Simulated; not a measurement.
**SiC2N4: field gradients as cell or settings change**

Aim: follow the field gradients at the nuclei of SiC2N4 through further changes. The cell is a structure deposited in the COD. Planned: ions relaxed at fixed cell; functional r2SCAN at the relaxed positions; a check of total_charge; z stretched by -3 %, ions relaxed.

Computed with an electronic-structure code (DFT, PBE, plane-wave PAW, default files, scalar-relativistic, frozen cores, as far as a step names no other, unless a step's input says otherwise).

1 further run of the same task is left out (it didn't finish).

### Step 1. The structure to begin with

It takes space group Pn-3m (No. 224, cubic). The conventional cell has a = 6.189 Å, b = 6.189 Å, c = 6.189 Å, α = 90.00°, β = 90.00°, γ = 90.00°. Si (site symmetry -43m) has 4 N at 1.58 Å as nearest neighbours. C (site symmetry -3m) is surrounded by 2 N at 1.10 Å. Around N (site symmetry 3m) lie 1 C at 1.10 Å.

Structure file:

```
Si C N
1.0
     6.18850    0.00000    0.00000
     0.00000    6.18850    0.00000
     0.00000    0.00000    6.18850
Si C N
2 4 8
Direct
  0.00000 0.00000 0.00000
  0.50000 0.50000 0.50000
  0.75000 0.75000 0.75000
  0.75000 0.25000 0.25000
  0.25000 0.25000 0.75000
  0.25000 0.75000 0.25000
  0.85300 0.85300 0.85300
  0.64700 0.35300 0.35300
  0.14700 0.14700 0.85300
  0.35300 0.64700 0.35300
  0.85300 0.14700 0.14700
  0.64700 0.64700 0.64700
  0.14700 0.85300 0.14700
  0.35300 0.35300 0.64700
```

The earlier run gave: gap on the mesh 4.22 eV, largest force 8.956 eV/Å, pressure 43.2 GPa.

Like atoms gathered into sites:

| site | atoms | first shell | V_zz (10²¹ V/m²) | η | C_Q (MHz) |
| --- | --- | --- | --- | --- | --- |
| Si | 1, 2 | 4 N at 1.58 Å | 0.00 | – | – |
| C | 3, 4, 5, 6 | 2 N at 1.10 Å, angle 180° | -2.98 | 0.00 | – |
| N | 7, 8, 9, 10, … | 1 C at 1.10 Å, 1 Si at 1.58 Å, angle 180° | 2.44 | 0.00 | 1.21 (¹⁴N) |

Conventions: |V_zz| ≥ |V_yy| ≥ |V_xx|, η = (V_xx − V_yy)/V_zz, C_Q = eQV_zz/h. Nuclear quadrupole moments: year-2017 set (Pyykkö). A dash under C_Q marks elements without a common quadrupolar isotope.

### Step 2. Ions relaxed at fixed cell

Input file input.yaml:

```yaml
crystal:
  lattice:
    - [6.1885, 0.0, 0.0]
    - [0.0, 6.1885, 0.0]
    - [0.0, 0.0, 6.1885]
  atoms:
    - { symbol: Si, position: [0.0, 0.0, 0.0] }
    - { symbol: Si, position: [0.5, 0.5, 0.5] }
    - { symbol: C, position: [0.75, 0.75, 0.75] }
    - { symbol: C, position: [0.75, 0.25, 0.25] }
    - { symbol: C, position: [0.25, 0.25, 0.75] }
    - { symbol: C, position: [0.25, 0.75, 0.25] }
    - { symbol: "N", position: [0.853, 0.853, 0.853] }
    - { symbol: "N", position: [0.647, 0.353, 0.353] }
    - { symbol: "N", position: [0.147, 0.147, 0.853] }
    - { symbol: "N", position: [0.353, 0.647, 0.353] }
    - { symbol: "N", position: [0.853, 0.147, 0.147] }
    - { symbol: "N", position: [0.647, 0.647, 0.647] }
    - { symbol: "N", position: [0.147, 0.853, 0.147] }
    - { symbol: "N", position: [0.353, 0.353, 0.647] }
kpoints:
  mp_grid: { grid: [5, 5, 5] }
scf:
  occupations: { method: fermi_dirac, width: 0.02 }
hamiltonian:
  xc: pbe
  pseudopotentials: { kind: paw, frozen_core: stored }
output:
  forces: true
  stress: true
  populations: true
  efg: { quadrupole_moments_barn: { "N": 0.02044 } }
relax:
  f_tol: 0.02
  max_steps: 60
```

Run with:

```bash
$ dft run input.yaml --threads 4 --pin off --max-ram 8192MiB --backend cpu --events-out ev --progress --plain --runs-dir out
```

The program printed:

```text
Warning: output.stress: scf.convergence.dr2_threshold = 1e-7 eV (the SCF's general default) is looser than the 1.4e-9 eV advised for a printed stress (1e-10 eV for each atom of the cell: 14). What an SCF threshold leaves in a stress goes as its square root, and in the free energy as the threshold itself, and one threshold admits the most on a small cell: of the crystals measured, under no hybrid functional and no lock of the moments, on runs that ended without the residual-converged pass, on stresses that held no estimate of that error, the worst erred by over 100 MPa in a component at 1e-7 eV an atom and by under 5 at 1e-10. Every solve of this run answers to scf.convergence.dr2_threshold, and the tensor of one is reported: a single SCF on the reported geometry and on this run's grids (its basis.xc_grid and basis.ecutrho_ratio typed), with scf.convergence.dr2_threshold at 1.4e-9 eV or tighter, prints it and tightens no other solve. Else set scf.convergence.dr2_threshold to 1.4e-9 eV or tighter. The threshold is an SCF's pass mark: one that does not reach it within its budget of iterations ends unconverged, or closes short of it on a stop that the run arms, and scf.convergence.dr2_threshold's page says what that costs each kind of run
Warning: RAYON_NUM_THREADS=4 ignored (pool sized by the plan → 4); use --threads N
Engine: dft, x86_64-unknown-linux-gnu
Pseudopotentials: kind: paw
Pseudopotential: Si, paw, valence charge 4, recommended cutoff 420 eV (normal), Si.paw
Pseudopotential: C, paw, valence charge 4, recommended cutoff 420 eV (normal), C.paw
Pseudopotential: N, paw, valence charge 5, recommended cutoff 420 eV (normal), N.paw
Functional definition: PBE
  parameter kappa = 0.804
  parameter beta = 0.06672455060314922
  exchange = pbe_x(kappa = kappa, mu = beta*pi^2/3)
  correlation = pbe_c(beta = beta)
Crystal: 14 atoms, lattice volume = 237.004 Å³
Basis set: ecut = 420 eV, 4625 PW (Γ), exchange–correlation on 90×90×90 points (8 copies of the dense FFT grid, shifted against one another)
Bands: 46, of which v1, the nominal top of the filled ones, is band 32 counted from 1 (31 counted from 0)
Symmetry: 48 space group operations
Space group: Pn-3m (ITA 224), of the structure as read, at distance tolerance 6.2e-5 Å
k-points: 10 of 125
Non-local potential: Si, projectors of the file, l = 0: 2, l = 1: 2, l = 2: 2
Non-local potential: C, projectors of the file, l = 0: 2, l = 1: 2, l = 2: 1
Non-local potential: N, projectors of the file, l = 0: 2, l = 1: 2, l = 2: 1
PAW form: soft (Blöchl's): semilocal exchange-correlation on the pseudo side does not see the compensation charge
PAW one-centre angular grid: Si, 110 points (default); XC on 64 Gauss nodes
PAW one-centre angular grid: C, 110 points (default); XC on 64 Gauss nodes
PAW one-centre angular grid: N, 110 points (default); XC on 64 Gauss nodes
Initial density: superposition of atomic densities (neutral atoms: chi_scale 0, normalization atom), corrected by the library's trained network
Initial wavefunctions: pseudopotential atomic-orbital guess
Functional: x = pbe(κ = 0.804, μ = 0.2195149727645171), c = pbe(β = 0.06672455060314922)
SCF iter   1: F=—  HF=-5342.265269 eV  |F-HF|=—  |Δ(HF+E_count)|=         —  Δρ=4.99e-3  dr2=2.91e-2  ethr=1.77e-3  ⟨swp⟩=8.2  Hψ=2399  notcnv=0  defer=15
preconditioner: auto → Resta (q_TF=auto, 2.193 Å⁻¹)  ε∞=2.5  [insulator: Δε(μ)=4.208 eV  Ē_g=15.622 eV  σ=0.020 eV  W_gap=1.00  n_scr=32 (ndim 8)  ℏωp=19.3 eV  f_vac=0.358  D(μ)=0.00/eV (n_scr^D=0)  ε∞_Penn≈2.5]
SCF iter   2: F=—  HF=-5342.279274 eV  |F-HF|=—  |Δ(HF+E_count)|=   1.40e-2  Δρ=2.48e-3  dr2=8.25e-3  ethr=4.55e-5  ⟨swp⟩=2.4  Hψ=790  notcnv=0  defer=74
SCF iter   3: F=—  HF=-5342.285419 eV  |F-HF|=—  |Δ(HF+E_count)|=   6.15e-3  Δρ=3.51e-4  dr2=3.76e-4  ethr=1.29e-5  ⟨swp⟩=2.2  Hψ=750  notcnv=0  defer=74
SCF iter   4: F=—  HF=-5342.285392 eV  |F-HF|=—  |Δ(HF+E_count)|=   2.71e-5  Δρ=1.34e-4  dr2=3.62e-5  ethr=5.88e-7  ⟨swp⟩=2.0  Hψ=632  notcnv=0  defer=74
iter 5 did not close the SCF: its close was put off for the readings that it lacked (scf_convergence_deferred on its scf_iter line)
SCF iter   5: F=-5342.285418 eV  HF=-5342.285416 eV  |F-HF|=2.31e-6  |Δ(HF+E_count)|=   2.36e-5  Δρ=5.22e-5  dr2=6.26e-6  ethr=5.65e-8  ⟨swp⟩=2.0  Hψ=689  notcnv=0  defer=74
SCF iter   6: F=-5342.285420 eV  HF=-5342.285420 eV  |F-HF|=3.26e-7  |Δ(HF+E_count)|=   4.22e-6  Δρ=1.69e-5  dr2=4.71e-7  ethr=9.79e-9  ⟨swp⟩=3.0  Hψ=1670  notcnv=0
SCF 1 converged in 6 iterations: F = -5342.285420 eV  dr2 = 4.71e-7
relax step   1: F+E_penalty+E_count = -5342.28542009 eV  Δ(F+E_penalty+E_count) = +0.000e0 eV  max|allowed force component| = 5.171e0 eV/Å  Δτ_max = 0.0000 Å  (6 SCF iters, dr2 threshold 1.00e-5 eV, accepted)
Initial density: handed on by an earlier stage of this run
Initial wavefunctions: those handed on with the density
iter 1 solved again at ethr=1.55e-3 eV; its pass at ethr=3.10e-3 eV (dr2=9.90e-1 eV) is discarded
SCF iter   1: F=—  HF=-5343.994218 eV  |F-HF|=—  |Δ(HF+E_count)|=         —  Δρ=1.77e-2  dr2=9.86e-1  ethr=1.55e-3  ⟨swp⟩=1.0  Hψ=1802  notcnv=0  defer=75
preconditioner: auto → Resta (q_TF=auto, 2.193 Å⁻¹)  ε∞=2.6  [insulator: Δε(μ)=4.094 eV  Ē_g=15.219 eV  σ=0.020 eV  W_gap=1.00  n_scr=32 (ndim 8)  ℏωp=19.3 eV  f_vac=0.362  D(μ)=0.00/eV (n_scr^D=0)  ε∞_Penn≈2.6]
SCF iter   2: F=—  HF=-5343.696749 eV  |F-HF|=—  |Δ(HF+E_count)|=   2.97e-1  Δρ=5.37e-3  dr2=3.79e-2  ethr=1.54e-3  ⟨swp⟩=3.0  Hψ=730  notcnv=0  defer=75
SCF iter   3: F=—  HF=-5343.688273 eV  |F-HF|=—  |Δ(HF+E_count)|=   8.48e-3  Δρ=1.73e-3  dr2=3.05e-3  ethr=5.93e-5  ⟨swp⟩=2.5  Hψ=920  notcnv=0  defer=76
SCF iter   4: F=—  HF=-5343.687886 eV  |F-HF|=—  |Δ(HF+E_count)|=   3.87e-4  Δρ=5.57e-4  dr2=4.49e-4  ethr=4.76e-6  ⟨swp⟩=2.9  Hψ=732  notcnv=0  defer=76
SCF iter   5: F=-5343.687819 eV  HF=-5343.687818 eV  |F-HF|=9.75e-7  |Δ(HF+E_count)|=   6.77e-5  Δρ=5.98e-5  dr2=1.14e-5  ethr=1.56e-7  ⟨swp⟩=3.0  Hψ=1592  notcnv=0
SCF 2 converged in 5 iterations: F = -5343.687819 eV  dr2 = 1.14e-5
relax step   2: F+E_penalty+E_count = -5343.68781882 eV  Δ(F+E_penalty+E_count) = -1.402e0 eV  max|allowed force component| = 1.596e-1 eV/Å  Δτ_max = 0.0386 Å  (5 SCF iters, dr2 threshold 1.00e-4 eV, accepted)
SCF iter   1: F=—  HF=-5343.689637 eV  |F-HF|=—  |Δ(HF+E_count)|=         —  Δρ=5.49e-4  dr2=9.17e-4  ethr=1.56e-5  ⟨swp⟩=4.6  Hψ=1002  notcnv=0  defer=76
preconditioner: auto → Resta (q_TF=auto, 2.193 Å⁻¹)  ε∞=2.6  [insulator: Δε(μ)=4.182 eV  Ē_g=15.275 eV  σ=0.020 eV  W_gap=1.00  n_scr=32 (ndim 8)  ℏωp=19.3 eV  f_vac=0.356  D(μ)=0.00/eV (n_scr^D=0)  ε∞_Penn≈2.6]
SCF iter   2: F=—  HF=-5343.689266 eV  |F-HF|=—  |Δ(HF+E_count)|=   3.71e-4  Δρ=1.67e-4  dr2=4.56e-5  ethr=1.43e-6  ⟨swp⟩=2.8  Hψ=895  notcnv=0  defer=76
SCF iter   3: F=—  HF=-5343.689255 eV  |F-HF|=—  |Δ(HF+E_count)|=   1.07e-5  Δρ=5.80e-5  dr2=5.87e-6  ethr=7.12e-8  ⟨swp⟩=2.0  Hψ=689  notcnv=0  defer=76
SCF iter   4: F=-5343.689255 eV  HF=-5343.689255 eV  |F-HF|=1.08e-7  |Δ(HF+E_count)|=   3.04e-7  Δρ=1.83e-5  dr2=1.20e-6  ethr=2.49e-9  ⟨swp⟩=4.4  Hψ=1464  notcnv=0
SCF 3 converged in 4 iterations: F = -5343.689255 eV  dr2 = 1.20e-6
relax step   3: F+E_penalty+E_count = -5343.68925476 eV  Δ(F+E_penalty+E_count) = -1.436e-3 eV  max|allowed force component| = 8.497e-3 eV/Å  Δτ_max = 0.0012 Å  (4 SCF iters, dr2 threshold 1.59e-6 eV, accepted)
iter 1 solved again at ethr=1.88e-9 eV; its pass at ethr=3.10e-3 eV (dr2=1.20e-6 eV) is discarded
SCF iter   1: F=—  HF=-5343.689260 eV  |F-HF|=—  |Δ(HF+E_count)|=         —  Δρ=1.83e-5  dr2=1.20e-6  ethr=1.88e-9  ⟨swp⟩=1.0  Hψ=1200  notcnv=0  defer=76
preconditioner: auto → Resta (q_TF=auto, 2.193 Å⁻¹)  ε∞=2.6  [insulator: Δε(μ)=4.186 eV  Ē_g=15.277 eV  σ=0.020 eV  W_gap=1.00  n_scr=32 (ndim 8)  ℏωp=19.3 eV  f_vac=0.356  D(μ)=0.00/eV (n_scr^D=0)  ε∞_Penn≈2.6]
SCF iter   2: F=—  HF=-5343.689255 eV  |F-HF|=—  |Δ(HF+E_count)|=   5.42e-6  Δρ=1.13e-5  dr2=4.41e-7  ethr=1.88e-9  ⟨swp⟩=2.0  Hψ=435  notcnv=0  defer=76
SCF iter   3: F=-5343.689255 eV  HF=-5343.689255 eV  |F-HF|=6.41e-8  |Δ(HF+E_count)|=   7.67e-8  Δρ=5.98e-6  dr2=9.45e-8  ethr=1.56e-10  ⟨swp⟩=3.0  Hψ=1833  notcnv=0
SCF 4 converged in 3 iterations: F = -5343.689255 eV  dr2 = 9.45e-8
relax step   4: F+E_penalty+E_count = -5343.68925488 eV  Δ(F+E_penalty+E_count) = -1.162e-7 eV  max|allowed force component| = 8.573e-3 eV/Å  Δτ_max = 0.0000 Å  (3 SCF iters, accepted)
NSCF: frozen V_eff on 10 k-points
the band table was solved once a step of the walk had ended and its energy, with any forces and stress, was formed, with the checks that follow a solve (2649 applications of the Hamiltonian). They found nothing against the state; the energy, forces and stress were not computed again (output.eigenvalues in the input reference)
SCF converged after 3 iterations
Free energy (F): -5343.689255 eV
Harris-Foulkes:  -5343.689255 eV  (|F-HF|=6.41e-8)
Internal energy: -5343.689255 eV  (E = F + TS)
E sigma→0 (E₀):  -5343.689255 eV
Fermi energy:    2.775181 eV
--- Per-component energies (eV) ---
  E_band       = -500.093947
  E_kinetic    = 1576.628632
  E_local      = -4957.125168  (includes V_loc(G=0)·N_el)
  E_nonlocal   = 560.249121
  E_hartree    = 1739.609749
  E_xc         = -791.812025
  E_vxc        = -951.827447  (∫ρ·V_xc dr)
  E_paw        = -2460.739412  (= ΣΔE_a)
  E_vpaw       = -207.247402  (= ΣTr[D̂ρ^β])
  E_aug_tail   = 0.000937  (compensation charges beyond the density's cutoff)
  E_ewald      = -1010.501089
  E_smearing   = -0.000000  (= −TS)
  E_closure    = 0.000000  (closes the sum)
  Σ components = -5343.689255   (vs F -5343.689255, Δ=0.00e0)
--- Forces (eV/Å), atoms counted from 1 ---
  atom   1  Si     0.00000000     0.00000000    -0.00000000
  atom   2  Si     0.00000000     0.00000000     0.00000000
  atom   3  C      0.00000000    -0.00000000     0.00000000
  atom   4  C      0.00000000    -0.00000000    -0.00000000
  atom   5  C      0.00000000     0.00000000    -0.00000000
  atom   6  C      0.00000000     0.00000000     0.00000000
  atom   7  N      0.00857268     0.00857268     0.00857268
  atom   8  N     -0.00857268     0.00857268     0.00857268
  atom   9  N     -0.00857268    -0.00857268     0.00857268
  atom  10  N      0.00857268    -0.00857268     0.00857268
  atom  11  N      0.00857268    -0.00857268    -0.00857268
  atom  12  N     -0.00857268    -0.00857268    -0.00857268
  atom  13  N     -0.00857268     0.00857268    -0.00857268
  atom  14  N      0.00857268     0.00857268    -0.00857268
  max |Σ_I F_I| component: 1.56e-17 eV/Å
--- Stress (GPa, compression-positive) ---
       37.856812       0.000000      -0.000000
       -0.000000      37.856812       0.000000
        0.000000       0.000000      37.856812
  P = ⅓ Tr σ = 37.8568 GPa (378.568 kbar)
--- PAW observables at the nuclei: V_zz in 10²¹ V/m², potentials from the cell's mean, atoms counted from 1 ---
  atom   1  Si V_zz =    -0.000000   η = 0.0000   by run symmetry: forbidden
            electrostatic potential = -1354.065001 V   contact ρ = none
  atom   2  Si V_zz =    -0.000000   η = 0.0000   by run symmetry: forbidden
            electrostatic potential = -1354.065001 V   contact ρ = none
  atom   3  C  V_zz =    -2.962460   η = 0.0000   by run symmetry: allowed
            electrostatic potential = -407.475397 V   contact ρ = none
  atom   4  C  V_zz =    -2.962460   η = 0.0000   by run symmetry: allowed
            electrostatic potential = -407.475397 V   contact ρ = none
  atom   5  C  V_zz =    -2.962460   η = 0.0000   by run symmetry: allowed
            electrostatic potential = -407.475397 V   contact ρ = none
  atom   6  C  V_zz =    -2.962460   η = 0.0000   by run symmetry: allowed
            electrostatic potential = -407.475397 V   contact ρ = none
  atom   7  N  V_zz =    +2.614035   η = 0.0000   by run symmetry: allowed   C_q = +1.2920 MHz
            electrostatic potential = -508.489397 V   contact ρ = none
  atom   8  N  V_zz =    +2.614035   η = 0.0000   by run symmetry: allowed   C_q = +1.2920 MHz
            electrostatic potential = -508.489397 V   contact ρ = none
  atom   9  N  V_zz =    +2.614035   η = 0.0000   by run symmetry: allowed   C_q = +1.2920 MHz
            electrostatic potential = -508.489397 V   contact ρ = none
  atom  10  N  V_zz =    +2.614035   η = 0.0000   by run symmetry: allowed   C_q = +1.2920 MHz
            electrostatic potential = -508.489397 V   contact ρ = none
  atom  11  N  V_zz =    +2.614035   η = 0.0000   by run symmetry: allowed   C_q = +1.2920 MHz
            electrostatic potential = -508.489397 V   contact ρ = none
  atom  12  N  V_zz =    +2.614035   η = 0.0000   by run symmetry: allowed   C_q = +1.2920 MHz
            electrostatic potential = -508.489397 V   contact ρ = none
  atom  13  N  V_zz =    +2.614035   η = 0.0000   by run symmetry: allowed   C_q = +1.2920 MHz
            electrostatic potential = -508.489397 V   contact ρ = none
  atom  14  N  V_zz =    +2.614035   η = 0.0000   by run symmetry: allowed   C_q = +1.2920 MHz
            electrostatic potential = -508.489397 V   contact ρ = none
--- Band table (eV; the first three rows and the last of 10) ---
  k-point 0: bands = ["-18.6570", "-18.0448", "-18.0448", "-18.0448", "-17.2688", "-16.2181", "-16.2181", "-16.2181", "-11.7966", "-10.6134", "-8.0104", "-8.0104", "-8.0104", "-7.3266", "-7.3266", "-7.3266", "-5.1674", "-5.1674", "-4.6021", "-4.6021", "-4.6021", "-4.2626", "-4.2626", "-4.2626", "-1.5573", "-1.5573", "-1.5573", "-1.4741", "-1.4741", "0.6599", "0.6599", "0.6599", "4.8463", "5.5621", "5.5621", "5.5621", "6.4449", "6.4449", "8.5421", "8.5421", "8.5421", "9.0697", "9.0697", "9.2097", "9.2097", "9.2097"]
  k-point 1: bands = ["-18.6192", "-18.1499", "-18.0446", "-18.0446", "-17.1284", "-16.3059", "-16.2182", "-16.2182", "-11.6908", "-10.7435", "-8.0295", "-8.0295", "-7.9196", "-7.3750", "-7.2978", "-7.2978", "-5.1225", "-5.1031", "-4.6659", "-4.6039", "-4.6039", "-4.3856", "-4.3093", "-4.3093", "-1.5368", "-1.4671", "-1.3990", "-1.3990", "-1.2617", "0.4357", "0.4748", "0.4748", "5.0431", "5.6296", "5.7933", "5.7933", "6.3089", "6.7252", "7.6985", "8.5435", "8.5435", "8.9318", "9.0236", "9.0236", "9.1494", "9.5172"]
  k-point 2: bands = ["-18.5096", "-18.3413", "-18.0444", "-18.0444", "-16.8390", "-16.5368", "-16.2184", "-16.2184", "-11.4129", "-11.0566", "-8.0578", "-8.0578", "-7.7166", "-7.5136", "-7.2533", "-7.2533", "-4.9964", "-4.9203", "-4.8224", "-4.6540", "-4.6071", "-4.6071", "-4.3810", "-4.3810", "-1.4933", "-1.4656", "-1.0723", "-1.0723", "-0.7398", "-0.1071", "0.1087", "0.1087", "5.5542", "5.8903", "5.9926", "6.2562", "6.2562", "6.6380", "7.4190", "8.1813", "8.1813", "8.2453", "9.0826", "9.0826", "9.3895", "9.7818"]
  k-point 9: bands = ["-18.6036", "-18.1326", "-18.0532", "-18.0532", "-17.1703", "-16.2813", "-16.2177", "-16.2177", "-11.7157", "-10.7112", "-8.0163", "-8.0163", "-7.9578", "-7.3636", "-7.3441", "-7.3441", "-4.9086", "-4.9086", "-4.8287", "-4.8139", "-4.8139", "-4.2720", "-4.2720", "-4.1950", "-1.4755", "-1.4755", "-1.4278", "-1.2685", "-1.2685", "0.4019", "0.4019", "0.6285", "5.3870", "5.6029", "5.6029", "6.5698", "6.5698", "6.8934", "7.4246", "7.4246", "8.1177", "8.3135", "8.3135", "8.8755", "8.8755", "9.2237"]
--- Relaxed structure (4 steps of the walk, 4 accepted, 0 SCFs on fresh bases) ---
  F+E_penalty+E_count = -5343.68925488 eV   max|allowed force component| = 8.573e-3 eV/Å
  atoms:
    - { symbol: Si, position: [-1.5517384709911596e-19, 3.2411311611831365e-19, 1.276430032589497e-19] }
    - { symbol: Si, position: [0.49999999999999994, 0.49999999999999994, 0.49999999999999994] }
    - { symbol: C, position: [0.7499999999999999, 0.7499999999999999, 0.7499999999999999] }
    - { symbol: C, position: [0.7499999999999999, 0.24999999999999997, 0.24999999999999997] }
    - { symbol: C, position: [0.24999999999999997, 0.24999999999999997, 0.7499999999999999] }
    - { symbol: C, position: [0.24999999999999997, 0.7499999999999999, 0.24999999999999997] }
    - { symbol: N, position: [0.8567194644159771, 0.8567194644159771, 0.8567194644159771] }
    - { symbol: N, position: [0.6432805355840229, 0.3567194644159771, 0.3567194644159771] }
    - { symbol: N, position: [0.14328053558402282, 0.14328053558402282, 0.8567194644159771] }
    - { symbol: N, position: [0.3567194644159771, 0.6432805355840229, 0.3567194644159771] }
    - { symbol: N, position: [0.8567194644159771, 0.14328053558402282, 0.14328053558402282] }
    - { symbol: N, position: [0.6432805355840229, 0.6432805355840229, 0.6432805355840229] }
    - { symbol: N, position: [0.14328053558402282, 0.8567194644159771, 0.14328053558402282] }
    - { symbol: N, position: [0.3567194644159771, 0.3567194644159771, 0.6432805355840229] }
--- Löwdin populations: 14 sites ---
  site symbol       q [e]
     0     Si      2.3226
     1     Si      2.3226
     2      C      3.5282
     3      C      3.5282
     4      C      3.5282
     5      C      3.5282
     6      N      5.5249
     7      N      5.5249
     8      N      5.5249
     9      N      5.5249
    10      N      5.5249
    11      N      5.5249
    12      N      5.5249
    13      N      5.5249
  spilling = 0.016286 (of n_electrons = 64.000000)
```

Wall time 7.7 s (4 threads of Intel Xeon Platinum 8259CL at 2.50GHz (Skylake/Cascade Lake), shared host); peak memory 0.71 GiB.

Relaxation path:

```csv
step,energy change (eV),largest force component (eV/Å)
1,0.0000,5.171
2,-1.4024,0.160
3,-1.4038,0.008
4,-1.4038,0.009
```

Atom 7 and its like (N) moved farthest, 0.040 Å; the mean move was 0.023 Å.

At the end: gap on the mesh 4.19 eV, largest force 0.015 eV/Å, pressure 37.9 GPa.

Against step 1 (V_zz in 10²¹ V/m²):

```csv
site,atoms,"V_zz, step 1","V_zz, step 2","η, step 1","η, step 2"
Si,"1, 2",0.00,0.00,–,–
C,"3, 4, 5, …",-2.98,-2.96,0.00,0.00
N,"7, 8, 9, …",2.44,2.61,0.00,0.00
```

Like atoms gathered into sites:

| site | atoms | first shell | V_zz (10²¹ V/m²) | η | C_Q (MHz) |
| --- | --- | --- | --- | --- | --- |
| Si | 1, 2 | 4 N at 1.54 Å | 0.00 | – | – |
| C | 3, 4, 5, 6 | 2 N at 1.14 Å, angle 180° | -2.96 | 0.00 | – |
| N | 7, 8, 9, 10, … | 1 C at 1.14 Å, 1 Si at 1.54 Å, angle 180° | 2.61 | 0.00 | 1.29 (¹⁴N) |

Direction of the V_zz axis (Cartesian unit vector):

```csv
site,atom,x,y,z
C,3,0.58,0.58,0.58
N,7,0.58,0.58,0.58
```

The sizes of the gradients above 0.15 moved by 7 % at N (2.44 to 2.61). With rigid cores the core electrons don't respond to the crystal's field.

(Continued in part 2 of 4.)
